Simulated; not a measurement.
**C₂H₃F₂Ga: one molecule under many settings**

Aim: run C₂H₃F₂Ga under a spread of inputs, and see what each costs and gives.

Program: an electronic-structure code, Gaussian basis. Level of theory: the settings change from run to run. These are calculated values, not measurements.

### Step 1. The molecule

The geometry comes from an earlier relaxation with PBE0-D4 in a triple-zeta def2 set; it is a stationary point, not always the lowest conformer.

SMILES `F/C=[C](/F)[GaH2]`, 8 atoms, charge 0, spin multiplicity 1.

Atoms are counted from 1 here; the program's logs count them from 0.

Bond lengths: F1–C2 1.333 Å, C2–C3 1.330 Å, C2–H6 1.085 Å, C3–F4 1.357 Å, C3–Ga5 1.965 Å, Ga5–H7 1.562 Å, Ga5–H8 1.559 Å. Angles: F1–C2–C3 121.1°, F1–C2–H6 113.7°, C3–C2–H6 125.3°, C2–C3–F4 115.1°, C2–C3–Ga5 126.9°, F4–C3–Ga5 118.0°, C3–Ga5–H7 116.6°, C3–Ga5–H8 119.1°, H7–Ga5–H8 124.3°.

### Step 2. BHLYP/6-31G

Set apart from the defaults: atoms shaken by 0.15 Å, a point charge of -1.00 e beside it, D3(BJ) dispersion, high accuracy, the search for lower states set to full.

File in.yaml:

```yaml
crystal:
  periodic: [false, false, false]
  atoms:
    - {symbol: F, position_ang: [-1.543092, 1.345343, 0.104298]}
    - {symbol: C, position_ang: [-0.911242, 0.771900, 0.562855]}
    - {symbol: C, position_ang: [0.151269, -0.268270, 0.747997]}
    - {symbol: F, position_ang: [0.271254, -0.995050, 1.272904]}
    - {symbol: Ga, position_ang: [0.664883, -0.272170, -1.187427]}
    - {symbol: H, position_ang: [-1.395755, 0.669275, 1.929688]}
    - {symbol: H, position_ang: [2.107998, -1.823622, -1.210046]}
    - {symbol: H, position_ang: [0.446492, 0.174077, -2.453302]}
basis:
  gaussian: {orbitals: 6-31G, point_charges: [{charge: -1.00, position_ang: [5.532, -0.581, 0.535]}]}
hamiltonian: {xc: {name: BHLYP}, dispersion: d3bj}
accuracy: high
scf: {lower_state_search: full}
```

The run is started by

```
> dft run in.yaml --threads 4 --pin off --events-out ev --progress --plain --max-ram 10444MiB
```

The program printed:

```text
Functional definition: BHLYP
  name "BHLYP"
  cite "Becke, J. Chem. Phys. 98, 1372 (1993) doi:10.1063/1.464304"
  cite "Becke, Phys. Rev. A 38, 3098 (1988) doi:10.1103/PhysRevA.38.3098"
  cite "Lee, Yang & Parr, Phys. Rev. B 37, 785 (1988) doi:10.1103/PhysRevB.37.785"
  parameter a = 0.5
  exchange = (1 - a)*b88_x + a*exact_x
  correlation = lyp_c
1526 factors; integrals over basis functions are off by at most 2.6e-8 eV
mean field evaluation 1: about -59890.1852 eV, gradient 2.5e1 eV
mean field evaluation 2: about -59890.2666 eV, gradient 2.5e1 eV
mean field evaluation 4: about -59891.5504 eV, gradient 5.1e0 eV
mean field evaluation 8: about -59891.6045 eV, gradient 3.3e-1 eV
mean field evaluation 16: about -59891.6050 eV, gradient 4.7e-4 eV
mean field -59891.60502143 eV, -2200.9758885495 hartree, gradient 1.9e-8 eV, S^2 0.000000; 0 other end points of the search recorded, 0 dependent functions left out
reference -59891.60504949 eV, -2200.9758895810 hartree; 32, 32 occupied and 39, 39 virtual orbitals, 1526 factors
Total energy: -59891.83095471 eV, -2200.9841914445 hartree
```

It took 2.7 s on 4 threads of Arm Neoverse V1, shared host; peak memory 0.25 GiB.

### Step 3. B97/def2-mTZVPP

This run has relativity set to none.

File in.yaml:

```yaml
crystal:
  periodic: [false, false, false]
  atoms:
    - {symbol: F, position_ang: [-1.475992, 1.416121, -0.156533]}
    - {symbol: C, position_ang: [-0.948396, 0.684559, 0.824318]}
    - {symbol: C, position_ang: [0.036282, -0.176793, 0.584860]}
    - {symbol: F, position_ang: [0.482913, -0.858005, 1.670272]}
    - {symbol: Ga, position_ang: [0.884766, -0.546034, -1.149139]}
    - {symbol: H, position_ang: [-1.398084, 0.868285, 1.794992]}
    - {symbol: H, position_ang: [2.032771, -1.604921, -1.154933]}
    - {symbol: H, position_ang: [0.385741, 0.216788, -2.413847]}
basis:
  gaussian: {orbitals: def2-mTZVPP}
hamiltonian: {xc: {name: B97}, pseudopotentials: {relativity: none}}
```

Same command.

The program printed:

```text
Functional definition: B97
  name "B97"
  cite "Becke, J. Chem. Phys. 107, 8554 (1997) doi:10.1063/1.475007"
  parameter cx = 0.1943
  parameter cx0 = 0.8094
  parameter cx1 = 0.5073
  parameter cx2 = 0.7481
  parameter css0 = 0.1737
  parameter css1 = 2.3487
  parameter css2 = -2.4868
  parameter cos0 = 0.9454
  parameter cos1 = 0.7471
  parameter cos2 = -4.5961
  exchange = spin_sum(e_x_unif_s*poly(b97_u_x, cx0, cx1, cx2)) + cx*exact_x
  correlation = spin_sum(e_c_pw_same_spin*poly(b97_u_same, css0, css1, css2))
      + integral(e_c_pw_opposite_spin*poly(b97_u_opposite, cos0, cos1, cos2))
1255 factors; their error is unknown
mean field evaluation 1: about -59926.9700 eV, gradient 4.5e1 eV
mean field evaluation 2: about -59923.9096 eV, gradient 5.9e1 eV
mean field evaluation 4: about -59930.5855 eV, gradient 3.7e0 eV
mean field evaluation 8: about -59930.7890 eV, gradient 2.2e-1 eV
mean field evaluation 16: about -59930.7891 eV, gradient 4.1e-5 eV
mean field -59930.78906578 eV, -2202.4158756194 hartree, gradient 4.1e-5 eV, S^2 0.000000; 0 other end points of the search recorded, 0 dependent functions left out
reference -59930.78909100 eV, -2202.4158765464 hartree; 32, 32 occupied and 105, 105 virtual orbitals, 1255 factors
Total energy: -59930.78909100 eV, -2202.4158765464 hartree
```

Wall time 2.9 s (4 threads of Arm Neoverse V1, shared host); peak memory 0.31 GiB.

### Step 4. HF/def2-mTZVPP

This run has coordinates scaled by 1.25, high accuracy.

File in.yaml:

```yaml
crystal:
  periodic: [false, false, false]
  atoms:
    - {symbol: F, position_ang: [-1.844990, 1.770151, -0.195666]}
    - {symbol: C, position_ang: [-1.185495, 0.855698, 1.030397]}
    - {symbol: C, position_ang: [0.045352, -0.220991, 0.731075]}
    - {symbol: F, position_ang: [0.603642, -1.072506, 2.087840]}
    - {symbol: Ga, position_ang: [1.105957, -0.682543, -1.436423]}
    - {symbol: H, position_ang: [-1.747605, 1.085356, 2.243740]}
    - {symbol: H, position_ang: [2.540964, -2.006151, -1.443667]}
    - {symbol: H, position_ang: [0.482176, 0.270985, -3.017309]}
basis:
  gaussian: {orbitals: def2-mTZVPP}
hamiltonian: {xc: {name: HF}}
accuracy: high
output: {forces: true}
```

Same command.

The program printed:

```text
Functional definition: HF
  name "HF"
  cite "Fock, Z. Phys. 61, 126 (1930) doi:10.1007/BF01340294"
  parent pbe
  exchange = exact_x
  correlation = 0
2753 factors; integrals over basis functions are off by at most 2.3e-8 eV
mean field evaluation 1: about -59841.8700 eV, gradient 4.0e1 eV
mean field evaluation 2: about -59841.9178 eV, gradient 4.0e1 eV
mean field evaluation 4: about -59846.0377 eV, gradient 4.4e0 eV
mean field evaluation 8: about -59846.2339 eV, gradient 9.4e-1 eV
mean field evaluation 16: about -59846.2402 eV, gradient 2.2e-8 eV
mean field evaluation 32: about -59845.9670 eV, gradient 4.4e0 eV
mean field -59846.24016619 eV, -2199.3087608690 hartree, gradient 9.2e-8 eV, S^2 0.000000; 0 other end points of the search recorded, 0 dependent functions left out
the calculation of the forces begins
reference -59846.24016619 eV, -2199.3087608690 hartree; 32, 32 occupied and 105, 105 virtual orbitals, 2753 factors
Total energy: -59846.24016619 eV, -2199.3087608690 hartree
Atom 0 at    -1.844990     1.770151    -0.195666 Å, force     2.863553    -3.810728     4.666406 eV/Å
Atom 1 at    -1.185495     0.855698     1.030397 Å, force     2.894342    -2.707292     0.020141 eV/Å
Atom 2 at     0.045352    -0.220991     0.731075 Å, force    -4.336726     3.505218     2.244413 eV/Å
Atom 3 at     0.603642    -1.072506     2.087840 Å, force    -2.315909     3.243476    -4.439805 eV/Å
Atom 4 at     1.105957    -0.682543    -1.436423 Å, force     0.278201    -0.226819    -0.134039 eV/Å
Atom 5 at    -1.747605     1.085356     2.243740 Å, force     2.076335    -0.674427    -5.196685 eV/Å
Atom 6 at     2.540964    -2.006151    -1.443667 Å, force    -2.345233     2.131400     0.144975 eV/Å
Atom 7 at     0.482176     0.270985    -3.017309 Å, force     0.885437    -1.460828     2.694595 eV/Å
Dipole moment:     0.269634    -0.118596    -0.546319 e Å
```

Run time: 4.6 s. Hardware: 4 threads of Arm Neoverse V1, shared host; peak memory 0.57 GiB.

Largest force 6.671 eV/Å, dipole 2.98 D.

### Step 5. PBEsol/6-31G*

This run has D3(BJ) dispersion, high accuracy.

File in.yaml:

```yaml
crystal:
  periodic: [false, false, false]
  atoms:
    - {symbol: F, position_ang: [-1.475992, 1.416121, -0.156533]}
    - {symbol: C, position_ang: [-0.948396, 0.684559, 0.824318]}
    - {symbol: C, position_ang: [0.036282, -0.176793, 0.584860]}
    - {symbol: F, position_ang: [0.482913, -0.858005, 1.670272]}
    - {symbol: Ga, position_ang: [0.884766, -0.546034, -1.149139]}
    - {symbol: H, position_ang: [-1.398084, 0.868285, 1.794992]}
    - {symbol: H, position_ang: [2.032771, -1.604921, -1.154933]}
    - {symbol: H, position_ang: [0.385741, 0.216788, -2.413847]}
basis:
  gaussian: {orbitals: "6-31G*"}
hamiltonian: {xc: {name: PBEsol}, dispersion: d3bj}
accuracy: high
output: {forces: true}
```

The command is unchanged.

The program printed:

```text
Functional definition: PBEsol
  name "PBEsol"
  cite "Perdew et al., Phys. Rev. Lett. 100, 136406 (2008) doi:10.1103/PhysRevLett.100.136406"
  cite "Perdew, Burke & Ernzerhof, Phys. Rev. Lett. 77, 3865 (1996) doi:10.1103/PhysRevLett.77.3865"
  parent pbesol
  exchange = pbesol_x
  correlation = pbesol_c
2148 factors; integrals over basis functions are off by at most 8.3e-9 eV
mean field evaluation 1: about -59841.4803 eV, gradient 4.6e1 eV
mean field evaluation 2: about -59826.0162 eV, gradient 8.8e1 eV
mean field evaluation 4: about -59844.8991 eV, gradient 1.3e1 eV
mean field evaluation 8: about -59845.3003 eV, gradient 3.3e-1 eV
mean field evaluation 16: about -59845.2935 eV, gradient 1.1e-4 eV
mean field -59845.29348865 eV, -2199.2739711111 hartree, gradient 4.5e-8 eV, S^2 0.000000; 0 other end points of the search recorded, 0 dependent functions left out
the calculation of the forces begins
reference -59845.29349341 eV, -2199.2739712859 hartree; 32, 32 occupied and 69, 69 virtual orbitals, 2148 factors
Total energy: -59845.34761005 eV, -2199.2759600360 hartree
Atom 0 at    -1.475992     1.416121    -0.156533 Å, force    -0.178755     0.227722    -0.251611 eV/Å
Atom 1 at    -0.948396     0.684559     0.824318 Å, force    -0.469115     0.478433    -0.168611 eV/Å
Atom 2 at     0.036282    -0.176793     0.584860 Å, force     0.889436    -0.738544    -0.377330 eV/Å
Atom 3 at     0.482913    -0.858005     1.670272 Å, force     0.094886    -0.131063     0.177807 eV/Å
Atom 4 at     0.884766    -0.546034    -1.149139 Å, force    -0.184165     0.109834     0.255102 eV/Å
Atom 5 at    -1.398084     0.868285     1.794992 Å, force    -0.202257     0.075518     0.466702 eV/Å
Atom 6 at     2.032771    -1.604921    -1.154933 Å, force     0.086148    -0.083360     0.011576 eV/Å
Atom 7 at     0.385741     0.216788    -2.413847 Å, force    -0.036178     0.061460    -0.113635 eV/Å
Dipole moment:    -0.082100     0.064302     0.050744 e Å
```

Wall time 3.6 s (4 threads of Arm Neoverse V1, shared host); peak memory 0.27 GiB.

Largest force 1.216 eV/Å, dipole 0.56 D.

### Step 6. wB97X/def2-TZVPD

Options: finite nuclei.

in.yaml, as its differences from that of step 5:

```diff
@@ -12,5 +12,3 @@
 basis:
-  gaussian: {orbitals: "6-31G*"}
-hamiltonian: {xc: {name: PBEsol}, dispersion: d3bj}
-accuracy: high
-output: {forces: true}
+  gaussian: {orbitals: def2-TZVPD, nuclear_model: gaussian}
+hamiltonian: {xc: {name: wB97X}}
```

Same command.

The program printed:

```text
Functional definition: wB97X
  name "wB97X"
  cite "Chai & Head-Gordon, J. Chem. Phys. 128, 084106 (2008) doi:10.1063/1.2834918"
  cite "Becke, J. Chem. Phys. 107, 8554 (1997) doi:10.1063/1.475007"
  parameter omega = 0.3/bohr
  parameter cx = 0.157706
  parameter cx1 = 0.726479
  parameter cx2 = 1.04760
  parameter cx3 = -5.70635
  parameter cx4 = 13.2794
  parameter css1 = -4.33879
  parameter css2 = 18.2308
  parameter css3 = -31.7430
  parameter css4 = 17.2901
  parameter cos1 = 2.37031
  parameter cos2 = -11.3995
  parameter cos3 = 6.58405
  parameter cos4 = -3.78132
  # The coefficients of nought are those of the uniform gas.
  exchange = spin_sum(e_x_unif_sr(omega)*poly(b97_u_x, 1 - cx, cx1, cx2, cx3, cx4)) + cx*exact_x_sr(omega)
      + exact_x_lr(omega)
  correlation = spin_sum(e_c_pw_same_spin*poly(b97_u_same, 1, css1, css2, css3, css4))
      + integral(e_c_pw_opposite_spin*poly(b97_u_opposite, 1, cos1, cos2, cos3, cos4))
1305 factors; their error is unknown
399 factors; integrals over basis functions are off by at most 2.3e-5 eV
mean field evaluation 1: about -59933.1218 eV, gradient 3.8e1 eV
mean field evaluation 2: about -59934.1359 eV, gradient 3.6e1 eV
mean field evaluation 4: about -59935.3600 eV, gradient 1.4e0 eV
mean field evaluation 8: about -59935.3612 eV, gradient 4.7e-2 eV
mean field evaluation 16: about -59935.4631 eV, gradient 3.3e-4 eV
mean field -59935.46310515 eV, -2202.5876433982 hartree, gradient 3.8e-5 eV, S^2 0.000000; 0 other end points of the search recorded, 0 dependent functions left out
reference -59935.46305706 eV, -2202.5876416311 hartree; 32, 32 occupied and 203, 203 virtual orbitals, 1305 factors
Total energy: -59935.46305706 eV, -2202.5876416311 hartree
```

Run time: 9.5 s. Hardware: 4 threads of Arm Neoverse V1, shared host; peak memory 0.65 GiB.

(Continued in part 2 of 2.)
